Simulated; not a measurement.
# CH₇AsInN: one molecule under many settings

Aim: run CH₇AsInN under a spread of inputs, and see what each costs and gives.

Method: the settings change from run to run; program: unnamed code, Gaussian basis.

### 1 The relaxed structure

An earlier PBE0-D4 in a triple-zeta def2 set relaxation fixed the geometry. In takes a core potential in def2 sets; no spin-orbit term is included.

SMILES `N[CH]([AsH2])[InH2]`, 11 atoms, charge 0, spin multiplicity 1.

Atoms are counted from 1 here; the program's logs count them from 0.

Bond lengths: N1–C2 1.454 Å, N1–H5 1.012 Å, N1–H6 1.011 Å, C2–As3 2.004 Å, C2–In4 2.173 Å, C2–H7 1.091 Å, As3–H8 1.532 Å, As3–H9 1.538 Å, In4–H10 1.725 Å, In4–H11 1.734 Å. Angles: C2–N1–H5 111.6°, C2–N1–H6 111.2°, H5–N1–H6 107.4°, N1–C2–As3 106.0°, N1–C2–In4 121.3°, N1–C2–H7 109.1°, As3–C2–In4 101.5°, As3–C2–H7 104.2°, In4–C2–H7 112.8°, C2–As3–H8 95.0°, C2–As3–H9 96.7°, H8–As3–H9 91.1°, C2–In4–H10 123.2°, C2–In4–H11 113.6°, H10–In4–H11 122.8°.

### 2 wB97X-V/def2-TZVP

in.yaml

```yaml
crystal:
  periodic: [false, false, false]
  atoms:
    - {symbol: N, position_ang: [-0.658952, 1.682409, 0.001379]}
    - {symbol: C, position_ang: [0.348866, 0.652928, 0.199895]}
    - {symbol: As, position_ang: [1.014066, 0.172704, -1.628120]}
    - {symbol: In, position_ang: [-0.173137, -1.300150, 0.997894]}
    - {symbol: H, position_ang: [-1.568481, 1.281055, -0.189779]}
    - {symbol: H, position_ang: [-0.752895, 2.264987, 0.822684]}
    - {symbol: H, position_ang: [1.216922, 1.093227, 0.692534]}
    - {symbol: H, position_ang: [-0.266313, -0.555243, -2.048168]}
    - {symbol: H, position_ang: [1.676480, -1.158634, -1.234791]}
    - {symbol: H, position_ang: [0.981339, -2.375867, 1.694316]}
    - {symbol: H, position_ang: [-1.817874, -1.757416, 0.692164]}
basis:
  gaussian: {orbitals: def2-TZVP}
hamiltonian: {xc: {name: wB97X-V}}
output: {forces: true}
```

The run is started by

```
$ dft run in.yaml --threads 4 --pin off --events-out ev --progress --plain --max-ram 10444MiB
```

Log, shortened:

```text
Functional definition: wB97X-V
  name "wB97X-V"
  cite "Mardirossian & Head-Gordon, Phys. Chem. Chem. Phys. 16, 9904 (2014) doi:10.1039/C3CP54374A"
  cite "Becke, J. Chem. Phys. 107, 8554 (1997) doi:10.1063/1.475007"
  cite "Vydrov & Van Voorhis, J. Chem. Phys. 133, 244103 (2010) doi:10.1063/1.3521275"
[...]
      + integral(e_c_pw_opposite_spin*poly(b97_u_opposite, cos0, cos1)) + vv10(b, c)
1504 factors; their error is unknown
361 factors; integrals over basis functions are off by at most 7.7e-6 eV
[...]
mean field -68648.88982893 eV, -2522.8001693244 hartree, gradient 4.8e-5 eV, S^2 0.000000; 0 other end points of the search recorded, 0 dependent functions left out
[...]
reference -68648.88982606 eV, -2522.8001692191 hartree; 37, 37 occupied and 165, 165 virtual orbitals, 1504 factors
Total energy: -68648.88982606 eV, -2522.8001692191 hartree
Atom 0 at    -0.658952     1.682409     0.001379 Å, force    -0.203604     0.249806    -0.068210 eV/Å
Atom 1 at     0.348866     0.652928     0.199895 Å, force     0.301164    -0.451239    -0.029644 eV/Å
Atom 2 at     1.014066     0.172704    -1.628120 Å, force    -0.076638    -0.085093     0.082406 eV/Å
Atom 3 at    -0.173137    -1.300150     0.997894 Å, force    -0.022613     0.024620    -0.025963 eV/Å
Atom 4 at    -1.568481     1.281055    -0.189779 Å, force    -0.064414    -0.020016    -0.008733 eV/Å
Atom 5 at    -0.752895     2.264987     0.822684 Å, force    -0.016814     0.037821     0.041959 eV/Å
Atom 6 at     1.216922     1.093227     0.692534 Å, force     0.027978     0.041799     0.023028 eV/Å
Atom 7 at    -0.266313    -0.555243    -2.048168 Å, force     0.062679     0.056821     0.004589 eV/Å
Atom 8 at     1.676480    -1.158634    -1.234791 Å, force    -0.013705     0.069800    -0.026545 eV/Å
Atom 9 at     0.981339    -2.375867     1.694316 Å, force    -0.059946     0.065160    -0.022024 eV/Å
Atom 10 at    -1.817874    -1.757416     0.692164 Å, force     0.065912     0.010519     0.029135 eV/Å
Dipole moment:    -0.091665     0.097232     0.328999 e Å
```

It took 8 s on 4 threads of AMD EPYC 7R13, shared host; peak memory 0.85 GiB.

Largest force 0.543 eV/Å, dipole 1.71 D.

### 3 LC-wPBE/def2-mTZVPP

in.yaml, as its differences from that of step 2:

```diff
@@ -15,4 +15,4 @@
 basis:
-  gaussian: {orbitals: def2-TZVP}
-hamiltonian: {xc: {name: wB97X-V}}
+  gaussian: {orbitals: def2-mTZVPP}
+hamiltonian: {xc: {name: LC-wPBE}}
 output: {forces: true}
```

Launched as before.

Log, shortened:

```text
Functional definition: LC-wPBE
  name "LC-wPBE"
  cite "Vydrov & Scuseria, J. Chem. Phys. 125, 234109 (2006) doi:10.1063/1.2409292"
  cite "Heyd & Scuseria, J. Chem. Phys. 120, 7274 (2004) doi:10.1063/1.1668634"
  cite "Ernzerhof & Perdew, J. Chem. Phys. 109, 3313 (1998) doi:10.1063/1.476928"
  cite "Perdew, Burke & Ernzerhof, Phys. Rev. Lett. 77, 3865 (1996) doi:10.1103/PhysRevLett.77.3865"
  parent pbe
[...]
1466 factors; their error is unknown
508 factors; integrals over basis functions are off by at most 1.9e-5 eV
[...]
mean field -68646.62913415 eV, -2522.7170903237 hartree, gradient 7.0e-5 eV, S^2 0.000000; 0 other end points of the search recorded, 0 dependent functions left out
[...]
reference -68646.62913416 eV, -2522.7170903241 hartree; 37, 37 occupied and 113, 113 virtual orbitals, 1466 factors
Total energy: -68646.62913416 eV, -2522.7170903241 hartree
[...]
Atom 1 at     0.348866     0.652928     0.199895 Å, force     0.266434    -0.470909    -0.189797 eV/Å
Atom 2 at     1.014066     0.172704    -1.628120 Å, force    -0.227778    -0.289701     0.243302 eV/Å
Atom 3 at    -0.173137    -1.300150     0.997894 Å, force    -0.068778     0.061300    -0.064924 eV/Å
Atom 4 at    -1.568481     1.281055    -0.189779 Å, force     0.010486     0.017976     0.018688 eV/Å
Atom 5 at    -0.752895     2.264987     0.822684 Å, force    -0.011092    -0.009761    -0.025671 eV/Å
Atom 6 at     1.216922     1.093227     0.692534 Å, force    -0.026857     0.034848     0.014498 eV/Å
Atom 7 at    -0.266313    -0.555243    -2.048168 Å, force     0.216355     0.157454     0.053635 eV/Å
Atom 8 at     1.676480    -1.158634    -1.234791 Å, force    -0.075940     0.225393    -0.069930 eV/Å
Atom 9 at     0.981339    -2.375867     1.694316 Å, force    -0.155505     0.159134    -0.074348 eV/Å
Atom 10 at    -1.817874    -1.757416     0.692164 Å, force     0.206235     0.031517     0.066560 eV/Å
Dipole moment:    -0.104549     0.043774     0.339003 e Å
```

Run time: 2 s. Hardware: 4 threads of AMD EPYC 7R13, shared host; peak memory 0.31 GiB.

Largest force 0.573 eV/Å, dipole 1.72 D.

### 4 PBE/def2-TZVPD

Options: charge +1, multiplicity 2, restricted open-shell orbitals, coordinates scaled by 1.05, density fitting with def2-universal-jkfit.

in.yaml

```yaml
crystal:
  periodic: [false, false, false]
  atoms:
    - {symbol: N, position_ang: [-0.691900, 1.766530, 0.001448]}
    - {symbol: C, position_ang: [0.366310, 0.685575, 0.209890]}
    - {symbol: As, position_ang: [1.064769, 0.181339, -1.709526]}
    - {symbol: In, position_ang: [-0.181794, -1.365158, 1.047789]}
    - {symbol: H, position_ang: [-1.646905, 1.345108, -0.199268]}
    - {symbol: H, position_ang: [-0.790540, 2.378236, 0.863818]}
    - {symbol: H, position_ang: [1.277768, 1.147888, 0.727161]}
    - {symbol: H, position_ang: [-0.279629, -0.583005, -2.150576]}
    - {symbol: H, position_ang: [1.760304, -1.216566, -1.296531]}
    - {symbol: H, position_ang: [1.030406, -2.494660, 1.779032]}
    - {symbol: H, position_ang: [-1.908768, -1.845287, 0.726773]}
basis:
  gaussian: {orbitals: def2-TZVPD, fitting: {mean_field: def2-universal-jkfit}}
total_charge: 1
magnetization: {spin_polarized: false, initial_magnetization: 1}
hamiltonian: {xc: {name: PBE}}
output: {forces: true}
```

Launched as before.

Log, shortened:

```text
Functional definition: PBE
  name "PBE"
  cite "Perdew, Burke & Ernzerhof, Phys. Rev. Lett. 77, 3865 (1996) doi:10.1103/PhysRevLett.77.3865"
  parent pbe
[...]
762 factors; integrals over basis functions are off by at most 7.7e-1 eV
[...]
mean field -68635.51238928 eV, -2522.3085574847 hartree, gradient 5.0e-5 eV, S^2 0.750000; 2 other end points of the search recorded, 0 dependent functions left out
[...]
reference -68635.51245042 eV, -2522.3085597315 hartree; 37, 36 occupied and 210, 211 virtual orbitals, 762 factors
Total energy: -68635.51245042 eV, -2522.3085597315 hartree
Atom 0 at    -0.691900     1.766530     0.001448 Å, force     0.481663    -2.704728     2.319784 eV/Å
Atom 1 at     0.366310     0.685575     0.209890 Å, force    -0.299299     3.325108    -1.299458 eV/Å
Atom 2 at     1.064769     0.181339    -1.709526 Å, force    -0.765768    -1.532814     0.733770 eV/Å
Atom 3 at    -0.181794    -1.365158     1.047789 Å, force    -0.535701    -1.529560     0.170907 eV/Å
Atom 4 at    -1.646905     1.345108    -0.199268 Å, force     1.212479     0.653345    -0.148558 eV/Å
Atom 5 at    -0.790540     2.378236     0.863818 Å, force     0.264879    -0.487394    -1.192225 eV/Å
Atom 6 at     1.277768     1.147888     0.727161 Å, force    -1.178197    -0.523966    -0.311406 eV/Å
Atom 7 at    -0.279629    -0.583005    -2.150576 Å, force     0.802974     0.497387     0.172630 eV/Å
Atom 8 at     1.760304    -1.216566    -1.296531 Å, force    -0.416542     0.871228    -0.184240 eV/Å
Atom 9 at     1.030406    -2.494660     1.779032 Å, force    -0.363451     0.879054    -0.347870 eV/Å
Atom 10 at    -1.908768    -1.845287     0.726773 Å, force     0.796963     0.552341     0.086665 eV/Å
Dipole moment:    -0.183527     0.587026     0.174539 e Å
```

It took 8.5 s on 4 threads of AMD EPYC 7R13, shared host; peak memory 0.63 GiB.

Largest force 3.596 eV/Å.

### 5 B97M-V/def2-mTZVP

in.yaml

```yaml
crystal:
  periodic: [false, false, false]
  atoms:
    - {symbol: N, position_ang: [-0.658952, 1.682409, 0.001379]}
    - {symbol: C, position_ang: [0.348866, 0.652928, 0.199895]}
    - {symbol: As, position_ang: [1.014066, 0.172704, -1.628120]}
    - {symbol: In, position_ang: [-0.173137, -1.300150, 0.997894]}
    - {symbol: H, position_ang: [-1.568481, 1.281055, -0.189779]}
    - {symbol: H, position_ang: [-0.752895, 2.264987, 0.822684]}
    - {symbol: H, position_ang: [1.216922, 1.093227, 0.692534]}
    - {symbol: H, position_ang: [-0.266313, -0.555243, -2.048168]}
    - {symbol: H, position_ang: [1.676480, -1.158634, -1.234791]}
    - {symbol: H, position_ang: [0.981339, -2.375867, 1.694316]}
    - {symbol: H, position_ang: [-1.817874, -1.757416, 0.692164]}
basis:
  gaussian: {orbitals: def2-mTZVP}
hamiltonian: {xc: {name: B97M-V}}
output: {forces: true}
```

Same command.

Log, shortened:

```text
Functional definition: B97M-V
  name "B97M-V"
  cite "Mardirossian & Head-Gordon, J. Chem. Phys. 142, 074111 (2015) doi:10.1063/1.4907719"
  cite "Becke, J. Chem. Phys. 107, 8554 (1997) doi:10.1063/1.475007"
  cite "Vydrov & Van Voorhis, J. Chem. Phys. 133, 244103 (2010) doi:10.1063/1.3521275"
  # Of w^i u^j: cxij and so on, Table III.
[...]
  gx(w, u) = cx00 + cx01*u + cx02*u^2 + (cx10 + cx11*u)*w
  gss(w, u) = css00 + css02*u^2 + css10*w + (css32*w^3 + css42*w^4)*u^2
  gos(w, u) = cos00 + cos01*u + cos03*u^3 + cos10*w + cos32*w^3*u^2
[...]
      + integral(e_c_pw_mod_opposite_spin*gos(b97_w_opposite, b97_u_opposite)) + vv10(b, c)
1352 factors; their error is unknown
[...]
mean field -68643.93900003 eV, -2522.6182297182 hartree, gradient 2.4e-5 eV, S^2 0.000000; 0 other end points of the search recorded, 0 dependent functions left out
[...]
Atom 1 at     0.348866     0.652928     0.199895 Å, force     0.124499     0.026862     0.081481 eV/Å
Atom 2 at     1.014066     0.172704    -1.628120 Å, force     0.067305     0.213726    -0.115236 eV/Å
Atom 3 at    -0.173137    -1.300150     0.997894 Å, force     0.018213     0.055794     0.110111 eV/Å
Atom 4 at    -1.568481     1.281055    -0.189779 Å, force     0.026740    -0.046909     0.114873 eV/Å
Atom 5 at    -0.752895     2.264987     0.822684 Å, force    -0.038929    -0.108667     0.019072 eV/Å
Atom 6 at     1.216922     1.093227     0.692534 Å, force    -0.077697     0.039240    -0.031925 eV/Å
Atom 7 at    -0.266313    -0.555243    -2.048168 Å, force    -0.103775    -0.046583    -0.023510 eV/Å
Atom 8 at     1.676480    -1.158634    -1.234791 Å, force     0.039941    -0.094776     0.044597 eV/Å
Atom 9 at     0.981339    -2.375867     1.694316 Å, force     0.218167    -0.235832     0.126201 eV/Å
Atom 10 at    -1.817874    -1.757416     0.692164 Å, force    -0.306924    -0.091142    -0.072879 eV/Å
Dipole moment:    -0.073820     0.192981     0.285308 e Å
```

Wall time 4.7 s (4 threads of AMD EPYC 7R13, shared host); peak memory 0.3 GiB.

Largest force 0.385 eV/Å, dipole 1.69 D.

(Part 1 of 2 ends here.)
